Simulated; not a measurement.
# GeNH₂ (quartet): PBE, BLYP, r2SCAN, B97M-V, PBE0, B3LYP over vertical spin and charge gaps, def2-QZVPP

How well do these functionals follow the top wave-function level for GeNH₂ (quartet) over vertical spin and charge gaps?

The runs use an electronic-structure code, Gaussian basis; def2-QZVPP, all electrons in the functionals.

The runs, in order: PBE, BLYP, r2SCAN, B97M-V, PBE0, B3LYP, at charge 0, quartet; charge 0, doublet; charge 0, sextet; charge 1, triplet; charge 1, quintet.

10 further runs of the same task are left out: 10 set aside as unsound or not needed.

**1. The system**

The geometry is a PBE0/def2-TZVP stationary point (not a proven minimum). No spin-orbit coupling is included. The filled d shell of Ge may be among the frozen orbitals whatever the setting's name suggests; the logs give the count.

4 atoms, charge 0, spin multiplicity 4.

Atoms are counted from 1 here; the program's logs count them from 0.

Bond lengths: Ge1–N2 1.945 Å, Ge1–H3 1.555 Å, Ge1–H4 1.555 Å. Angles: N2–Ge1–H3 106.3°, N2–Ge1–H4 106.3°, H3–Ge1–H4 108.1°.

No dispersion term is added; B97M-V holds VV10 nonlocal correlation. B3LYP takes the VWN-RPA correlation.

The geometry shown and the zero of energy belong to the point charge 0, quartet. The yardstick, RCCSD(T), and other wave-function levels (R restricted, U unrestricted, valence and pair active spaces) come from earlier runs.

**2. PBE, charge 0, quartet**

in.yaml reads:

```yaml
crystal:
  periodic: [false, false, false]
  atoms:
    - {symbol: Ge, position_ang: [-0.034571, 0.000000, 0.295847]}
    - {symbol: N, position_ang: [0.072436, 0.000001, -1.645848]}
    - {symbol: H, position_ang: [0.742421, -1.258240, 0.775123]}
    - {symbol: H, position_ang: [0.742420, 1.258240, 0.775124]}
basis:
  gaussian: {orbitals: "def2-QZVPP.json"}
magnetization: {spin_polarized: true, initial_magnetization: 3}
hamiltonian: {xc: {name: PBE}}
output: {orbitals: {seedname: orbitals}}
```

On the command line:

```
$ dft run in.yaml --threads 2 --pin off --events-out ev --progress --plain --max-ram 24576MiB --backend cuda --devices 0, --max-vram 18GiB
```

The log of the run (excerpt; [...] marks lines left out):

```text
Functional definition: PBE
  name "PBE"
  cite "Perdew, Burke & Ernzerhof, Phys. Rev. Lett. 77, 3865 (1996) doi:10.1103/PhysRevLett.77.3865"
  parent pbe
[...]
804 factors; their error is unknown
[...]
mean field -58027.39995291 eV, -2132.4676158853 hartree, gradient 1.8e-5 eV, S^2 3.756598; 1 other end points of the search recorded, 0 dependent functions left out
reference -58027.39999548 eV, -2132.4676174494 hartree; 22, 19 occupied and 184, 187 virtual orbitals, 804 factors
Total energy: -58027.39999548 eV, -2132.4676174494 hartree
```

Run time: 4.8 s. Hardware: 1 × H100 (card shared with other runs) with 2 threads of AMD EPYC 7R13, shared host; peak host memory 0.79 GiB.

From the report: ⟨S²⟩ of the determinant 3.757 (pure quartet: 3.75).

**3. PBE, charge 0, doublet**

in.yaml: that of step 2 with these lines changed.

```diff
@@ -9,3 +9,3 @@
   gaussian: {orbitals: "def2-QZVPP.json"}
-magnetization: {spin_polarized: true, initial_magnetization: 3}
+magnetization: {spin_polarized: true, initial_magnetization: 1}
 hamiltonian: {xc: {name: PBE}}
```

The command is unchanged.

The log of the run (excerpt; [...] marks lines left out):

```text
Functional definition: PBE
  name "PBE"
  cite "Perdew, Burke & Ernzerhof, Phys. Rev. Lett. 77, 3865 (1996) doi:10.1103/PhysRevLett.77.3865"
  parent pbe
[...]
804 factors; their error is unknown
[...]
mean field -58028.15304977 eV, -2132.4952916840 hartree, gradient 2.6e-5 eV, S^2 1.124543; 2 other end points of the search recorded, 0 dependent functions left out
reference -58028.15308948 eV, -2132.4952931435 hartree; 21, 20 occupied and 185, 186 virtual orbitals, 804 factors
Total energy: -58028.15308948 eV, -2132.4952931435 hartree
```

Run time: 6 s. Hardware: 1 × H100 (card shared with other runs) with 2 threads of AMD EPYC 7R13, shared host; peak host memory 0.79 GiB.

From the report: ⟨S²⟩ of the determinant 1.125 (pure doublet: 0.75).

From charge 0, quartet: -0.753 eV.

**4. PBE, charge 0, sextet**

in.yaml: that of step 3 with these lines changed.

```diff
@@ -9,3 +9,3 @@
   gaussian: {orbitals: "def2-QZVPP.json"}
-magnetization: {spin_polarized: true, initial_magnetization: 1}
+magnetization: {spin_polarized: true, initial_magnetization: 5}
 hamiltonian: {xc: {name: PBE}}
```

Launched as before.

The log of the run (excerpt; [...] marks lines left out):

```text
Functional definition: PBE
  name "PBE"
  cite "Perdew, Burke & Ernzerhof, Phys. Rev. Lett. 77, 3865 (1996) doi:10.1103/PhysRevLett.77.3865"
  parent pbe
[...]
804 factors; their error is unknown
[...]
mean field -58021.38595509 eV, -2132.2466055415 hartree, gradient 6.5e-6 eV, S^2 8.754080; 9 other end points of the search recorded, 0 dependent functions left out
reference -58021.38599725 eV, -2132.2466070910 hartree; 23, 18 occupied and 183, 188 virtual orbitals, 804 factors
Total energy: -58021.38599725 eV, -2132.2466070910 hartree
```

It took 15 s on 1 × H100 (card shared with other runs) with 2 threads of AMD EPYC 7R13, shared host; peak host memory 0.8 GiB.

From the report: ⟨S²⟩ of the determinant 8.754 (pure sextet: 8.75).

From charge 0, quartet: +6.014 eV.

**5. PBE, charge 1, triplet**

in.yaml: that of step 4 with these lines changed.

```diff
@@ -9,3 +9,4 @@
   gaussian: {orbitals: "def2-QZVPP.json"}
-magnetization: {spin_polarized: true, initial_magnetization: 5}
+total_charge: 1
+magnetization: {spin_polarized: true, initial_magnetization: 2}
 hamiltonian: {xc: {name: PBE}}
```

Same command.

The log of the run (excerpt; [...] marks lines left out):

```text
Functional definition: PBE
  name "PBE"
  cite "Perdew, Burke & Ernzerhof, Phys. Rev. Lett. 77, 3865 (1996) doi:10.1103/PhysRevLett.77.3865"
  parent pbe
[...]
804 factors; their error is unknown
[...]
mean field -58018.69318236 eV, -2132.1476479689 hartree, gradient 4.8e-5 eV, S^2 2.027791; 3 other end points of the search recorded, 0 dependent functions left out
reference -58018.69322196 eV, -2132.1476494244 hartree; 21, 19 occupied and 185, 187 virtual orbitals, 804 factors
Total energy: -58018.69322196 eV, -2132.1476494244 hartree
```

Wall time 9 s (1 × H100 (card shared with other runs) with 2 threads of AMD EPYC 7R13, shared host); peak host memory 0.79 GiB.

From the report: ⟨S²⟩ of the determinant 2.028 (pure triplet: 2.00).

From charge 0, quartet: +8.707 eV.

**6. PBE, charge 1, quintet**

in.yaml: that of step 5 with these lines changed.

```diff
@@ -10,3 +10,3 @@
 total_charge: 1
-magnetization: {spin_polarized: true, initial_magnetization: 2}
+magnetization: {spin_polarized: true, initial_magnetization: 4}
 hamiltonian: {xc: {name: PBE}}
```

Same command.

The log of the run (excerpt; [...] marks lines left out):

```text
Functional definition: PBE
  name "PBE"
  cite "Perdew, Burke & Ernzerhof, Phys. Rev. Lett. 77, 3865 (1996) doi:10.1103/PhysRevLett.77.3865"
  parent pbe
[...]
804 factors; their error is unknown
[...]
mean field -58016.64807033 eV, -2132.0724914883 hartree, gradient 3.5e-5 eV, S^2 6.005787; 4 other end points of the search recorded, 0 dependent functions left out
reference -58016.64811442 eV, -2132.0724931085 hartree; 22, 18 occupied and 184, 188 virtual orbitals, 804 factors
Total energy: -58016.64811442 eV, -2132.0724931085 hartree
```

It took 4.7 s on 1 × H100 (card shared with other runs) with 2 threads of AMD EPYC 7R13, shared host; peak host memory 0.8 GiB.

From the report: ⟨S²⟩ of the determinant 6.006 (pure quintet: 6.00).

From charge 0, quartet: +10.752 eV.

**7. BLYP, charge 0, quartet**

in.yaml: that of step 6 with these lines changed.

```diff
@@ -9,5 +9,3 @@
   gaussian: {orbitals: "def2-QZVPP.json"}
-total_charge: 1
-magnetization: {spin_polarized: true, initial_magnetization: 4}
-hamiltonian: {xc: {name: PBE}}
-output: {orbitals: {seedname: orbitals}}
+magnetization: {spin_polarized: true, initial_magnetization: 3}
+hamiltonian: {xc: {name: BLYP}}
```

The command is unchanged.

The log of the run (excerpt; [...] marks lines left out):

```text
Functional definition: BLYP
  name "BLYP"
  cite "Becke, Phys. Rev. A 38, 3098 (1988) doi:10.1103/PhysRevA.38.3098"
  cite "Lee, Yang & Parr, Phys. Rev. B 37, 785 (1988) doi:10.1103/PhysRevB.37.785"
[...]
804 factors; their error is unknown
[...]
mean field -58039.14430177 eV, -2132.8992127450 hartree, gradient 2.0e-5 eV, S^2 3.756903; 1 other end points of the search recorded, 0 dependent functions left out
reference -58039.14461434 eV, -2132.8992242318 hartree; 22, 19 occupied and 184, 187 virtual orbitals, 804 factors
Total energy: -58039.14461434 eV, -2132.8992242318 hartree
```

Wall time 3.8 s (1 × H100 (card shared with other runs) with 2 threads of AMD EPYC 7R13, shared host); peak host memory 0.8 GiB.

From the report: ⟨S²⟩ of the determinant 3.757 (pure quartet: 3.75).

**8. BLYP, charge 0, doublet**

in.yaml: that of step 7 with these lines changed.

```diff
@@ -9,3 +9,3 @@
   gaussian: {orbitals: "def2-QZVPP.json"}
-magnetization: {spin_polarized: true, initial_magnetization: 3}
+magnetization: {spin_polarized: true, initial_magnetization: 1}
 hamiltonian: {xc: {name: BLYP}}
```

The command is unchanged.

The log of the run (excerpt; [...] marks lines left out):

```text
Functional definition: BLYP
  name "BLYP"
  cite "Becke, Phys. Rev. A 38, 3098 (1988) doi:10.1103/PhysRevA.38.3098"
  cite "Lee, Yang & Parr, Phys. Rev. B 37, 785 (1988) doi:10.1103/PhysRevB.37.785"
[...]
804 factors; their error is unknown
[...]
mean field -58039.95481272 eV, -2132.9289984732 hartree, gradient 2.9e-5 eV, S^2 1.046993; 6 other end points of the search recorded, 0 dependent functions left out
reference -58039.95511439 eV, -2132.9290095591 hartree; 21, 20 occupied and 185, 186 virtual orbitals, 804 factors
Total energy: -58039.95511439 eV, -2132.9290095591 hartree
```

It took 7.5 s on 1 × H100 (card shared with other runs) with 2 threads of AMD EPYC 7R13, shared host; peak host memory 0.79 GiB.

From the report: ⟨S²⟩ of the determinant 1.047 (pure doublet: 0.75).

From charge 0, quartet: -0.811 eV.

**9. BLYP, charge 0, sextet**

in.yaml: that of step 8 with these lines changed.

```diff
@@ -9,3 +9,3 @@
   gaussian: {orbitals: "def2-QZVPP.json"}
-magnetization: {spin_polarized: true, initial_magnetization: 1}
+magnetization: {spin_polarized: true, initial_magnetization: 5}
 hamiltonian: {xc: {name: BLYP}}
```

Launched as before.

The log of the run (excerpt; [...] marks lines left out):

```text
Functional definition: BLYP
  name "BLYP"
  cite "Becke, Phys. Rev. A 38, 3098 (1988) doi:10.1103/PhysRevA.38.3098"
  cite "Lee, Yang & Parr, Phys. Rev. B 37, 785 (1988) doi:10.1103/PhysRevB.37.785"
[...]
804 factors; their error is unknown
[...]
mean field -58032.95490006 eV, -2132.6717564274 hartree, gradient 6.1e-5 eV, S^2 8.755087; 10 other end points of the search recorded, 0 dependent functions left out
reference -58032.95519573 eV, -2132.6717672931 hartree; 23, 18 occupied and 183, 188 virtual orbitals, 804 factors
Total energy: -58032.95519573 eV, -2132.6717672931 hartree
```

Run time: 13 s. Hardware: 1 × H100 (card shared with other runs) with 2 threads of AMD EPYC 7R13, shared host; peak host memory 0.81 GiB.

From the report: ⟨S²⟩ of the determinant 8.755 (pure sextet: 8.75).

From charge 0, quartet: +6.189 eV.

**10. BLYP, charge 1, triplet**

in.yaml: that of step 9 with these lines changed.

```diff
@@ -9,3 +9,4 @@
   gaussian: {orbitals: "def2-QZVPP.json"}
-magnetization: {spin_polarized: true, initial_magnetization: 5}
+total_charge: 1
+magnetization: {spin_polarized: true, initial_magnetization: 2}
 hamiltonian: {xc: {name: BLYP}}
```

The command is unchanged.

The log of the run (excerpt; [...] marks lines left out):

```text
Functional definition: BLYP
  name "BLYP"
  cite "Becke, Phys. Rev. A 38, 3098 (1988) doi:10.1103/PhysRevA.38.3098"
  cite "Lee, Yang & Parr, Phys. Rev. B 37, 785 (1988) doi:10.1103/PhysRevB.37.785"
[...]
804 factors; their error is unknown
[...]
mean field -58030.56667018 eV, -2132.5839905981 hartree, gradient 4.1e-5 eV, S^2 2.025423; 1 other end points of the search recorded, 0 dependent functions left out
reference -58030.56696165 eV, -2132.5840013096 hartree; 21, 19 occupied and 185, 187 virtual orbitals, 804 factors
Total energy: -58030.56696165 eV, -2132.5840013096 hartree
```

Wall time 10 s (1 × H100 (card shared with other runs) with 2 threads of AMD EPYC 7R13, shared host); peak host memory 0.8 GiB.

From the report: ⟨S²⟩ of the determinant 2.025 (pure triplet: 2.00).

From charge 0, quartet: +8.578 eV.

**11. BLYP, charge 1, quintet**

in.yaml: that of step 10 with these lines changed.

```diff
@@ -10,3 +10,3 @@
 total_charge: 1
-magnetization: {spin_polarized: true, initial_magnetization: 2}
+magnetization: {spin_polarized: true, initial_magnetization: 4}
 hamiltonian: {xc: {name: BLYP}}
```

Same command.

The log of the run (excerpt; [...] marks lines left out):

```text
Functional definition: BLYP
  name "BLYP"
  cite "Becke, Phys. Rev. A 38, 3098 (1988) doi:10.1103/PhysRevA.38.3098"
  cite "Lee, Yang & Parr, Phys. Rev. B 37, 785 (1988) doi:10.1103/PhysRevB.37.785"
[...]
804 factors; their error is unknown
[...]
mean field -58028.43875168 eV, -2132.5057910359 hartree, gradient 4.6e-5 eV, S^2 6.007085; 4 other end points of the search recorded, 0 dependent functions left out
reference -58028.43904706 eV, -2132.5058018908 hartree; 22, 18 occupied and 184, 188 virtual orbitals, 804 factors
Total energy: -58028.43904706 eV, -2132.5058018908 hartree
```

It took 6 s on 1 × H100 (card shared with other runs) with 2 threads of AMD EPYC 7R13, shared host; peak host memory 0.8 GiB.

From the report: ⟨S²⟩ of the determinant 6.007 (pure quintet: 6.00).

From charge 0, quartet: +10.706 eV.

**12. r2SCAN, charge 0, quartet**

in.yaml: that of step 11 with these lines changed.

```diff
@@ -9,4 +9,3 @@
   gaussian: {orbitals: "def2-QZVPP.json"}
-total_charge: 1
-magnetization: {spin_polarized: true, initial_magnetization: 4}
-hamiltonian: {xc: {name: BLYP}}
+magnetization: {spin_polarized: true, initial_magnetization: 3}
+hamiltonian: {xc: {name: r2SCAN}}
```

Launched as before.

The log of the run (excerpt; [...] marks lines left out):

```text
Functional definition: r2SCAN
  name "r2SCAN"
  cite "Furness, Kaplan, Ning, Perdew & Sun, J. Phys. Chem. Lett. 11, 8208 (2020) doi:10.1021/acs.jpclett.0c02405"
  cite "Furness, Kaplan, Ning, Perdew & Sun, J. Phys. Chem. Lett. 11, 9248 (2020) doi:10.1021/acs.jpclett.0c03077"
  parent r2scan
[...]
804 factors; their error is unknown
[...]
mean field -58036.83160771 eV, -2132.8142228058 hartree, gradient 6.6e-5 eV, S^2 3.764498; 0 other end points of the search recorded, 0 dependent functions left out
reference -58036.83162347 eV, -2132.8142233851 hartree; 22, 19 occupied and 184, 187 virtual orbitals, 804 factors
Total energy: -58036.83162347 eV, -2132.8142233851 hartree
```

It took 2.4 s on 1 × H100 (card shared with other runs) with 2 threads of AMD EPYC 7R13, shared host; peak host memory 0.82 GiB.

From the report: ⟨S²⟩ of the determinant 3.764 (pure quartet: 3.75).

**13. r2SCAN, charge 0, doublet**

in.yaml: that of step 12 with these lines changed.

```diff
@@ -9,3 +9,3 @@
   gaussian: {orbitals: "def2-QZVPP.json"}
-magnetization: {spin_polarized: true, initial_magnetization: 3}
+magnetization: {spin_polarized: true, initial_magnetization: 1}
 hamiltonian: {xc: {name: r2SCAN}}
```

The command is unchanged.

The log of the run (excerpt; [...] marks lines left out):

```text
Functional definition: r2SCAN
  name "r2SCAN"
  cite "Furness, Kaplan, Ning, Perdew & Sun, J. Phys. Chem. Lett. 11, 8208 (2020) doi:10.1021/acs.jpclett.0c02405"
  cite "Furness, Kaplan, Ning, Perdew & Sun, J. Phys. Chem. Lett. 11, 9248 (2020) doi:10.1021/acs.jpclett.0c03077"
  parent r2scan
[...]
804 factors; their error is unknown
[...]
mean field -58037.40790508 eV, -2132.8354013436 hartree, gradient 2.8e-5 eV, S^2 1.376663; 6 other end points of the search recorded, 0 dependent functions left out
reference -58037.40792054 eV, -2132.8354019117 hartree; 21, 20 occupied and 185, 186 virtual orbitals, 804 factors
Total energy: -58037.40792054 eV, -2132.8354019117 hartree
```

It took 5.5 s on 1 × H100 (card shared with other runs) with 2 threads of AMD EPYC 7R13, shared host; peak host memory 0.86 GiB.

From the report: ⟨S²⟩ of the determinant 1.377 (pure doublet: 0.75). The determinant is far from a pure spin state, so its energy mixes those of several spin states (harmless only where they are near-degenerate, as at dissociation).

From charge 0, quartet: -0.576 eV.

[end of part 1 of 3]
